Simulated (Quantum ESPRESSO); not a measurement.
**Ge3Pd: equation of state with LDA**

Ge3Pd:

```
CELL_PARAMETERS angstrom
4.14202 0.00000 0.00000
0.00000 4.14202 0.00000
0.00000 0.00000 4.14202
ATOMIC_POSITIONS crystal
Pd 0.00000 0.00000 0.00000
Ge 0.50000 0.50000 0.00000
Ge 0.50000 0.00000 0.50000
Ge 0.00000 0.50000 0.50000
```

The cell comes from a database or a generator and needn't be the stable form of this composition.

- Program: Quantum ESPRESSO 7.5
- Task: equation of state
- Functional: LDA
- Potentials or basis: GBRV 1.5 LDA
- Cutoff: 612 eV
- Density cutoff: 4898 eV
- k mesh: 7 × 7 × 7
- Occupations: fermi-dirac, width 0.05 eV
- Spin: no spin polarisation
- Form of the LDA correlation: PZ81
- Mixing beta: 0.5
- Most SCF iterations: 120
- SCF threshold: 8e-10 Ry

```
Equilibrium volume : 16.45 Å³/atom (rough: see the caveat)
Bulk modulus       : 110 GPa (rough)
```

Energy against volume, from the lowest point:
```tsv
volume (Å³/atom)	energy (meV/atom)
16.700	0.00
17.055	5.75
17.410	15.83
17.766	29.55
18.121	46.55
18.476	66.34
18.831	88.73
```

All runs of the series together: 2.3 min on 2 threads of Arm Neoverse V2, on a shared host.

Caveat: the minimum lies near or beyond the end of the volumes run.
